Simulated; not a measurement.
# Kr²⁺ in [Ar] 3d10 4s2 4p4: an all-electron calculation

Wanted: eigenvalues, radial structure and energy terms of the krypton ion Kr2+.

Program: a radial shooting solver on a logarithmic mesh, Libxc functionals. Level of theory: Dirac Kohn-Sham, BLYP, spin-unpolarised, spherical densities, finite nucleus; open shells are shared between the two j in proportion to 2j + 1. These are calculated values, not measurements, unless marked.

### Step 1. The system

```
element            : krypton (Z = 36)
charge             : +2
electrons          : 34
configuration      : [Ar] 3d10 4s2 4p4
nuclear rms radius : 4.1884 fm
```

Outer shells as boxes (Hund's rule):

Kr²⁺
```
[Ar] core
3d [↑↓][↑↓][↑↓][↑↓][↑↓]
4s [↑↓]
4p [↑↓][↑ ][↑ ]
```

### Step 2. The calculation

Settings of this run:

```text
Z 36
configuration [Ar] 3d10 4s2 4p4 5s0 4d0 5p0 4f0
relativity Dirac
functional b88,lyp
spin unpolarised
j_filling average
nucleus finite rms 4.1884 fm
c 137.035999084
```

Run with:

```
python run_ks.py task.json out
```

All runs below come from this command, one after another.

Q: Predict the outcome of this run.

The runs gave:

| quantity | value |
| --- | --- |
| total energy | -2789.46544 hartree |
| exchange-correlation share of it | 3.45 % |
| −T/E | 1.0270 |
| highest occupied level | 4p3/2, -30.554 eV |
| most extended occupied level | 4p3/2, <r> = 1.75 bohr |
| radius at density 0.001 e/bohr³ | 3.49 bohr |
| maxima of the radial density | 3 |
| ionisation energy, NIST | 35.84 (exp.) eV |

The radial density shows 3 maxima for 4 occupied principal shells; where shells overlap, one shows as a shoulder or not at all. −T/E is 1.027: with relativity the kinetic term as defined here no longer equals −E. The top level binds by 30.554 eV, 85 % of the NIST ionisation energy of 35.84 eV; the potential of a semilocal functional falls off too fast, so its top eigenvalue is too shallow. Spin polarisation and multiplet splitting are left out. Sharing an open shell by 2j + 1 raises it above the true ground level by a part of the spin-orbit splitting, which enters the differences from NIST.

**Sources of the measured values.**

NIST reports: ionisation energy of Kr²⁺ 35.838 ± 0.02 eV.

Timing: the run behind this needed 0.12 s of wall time on one thread of AMD EPYC 7R43. The host was shared with other jobs.
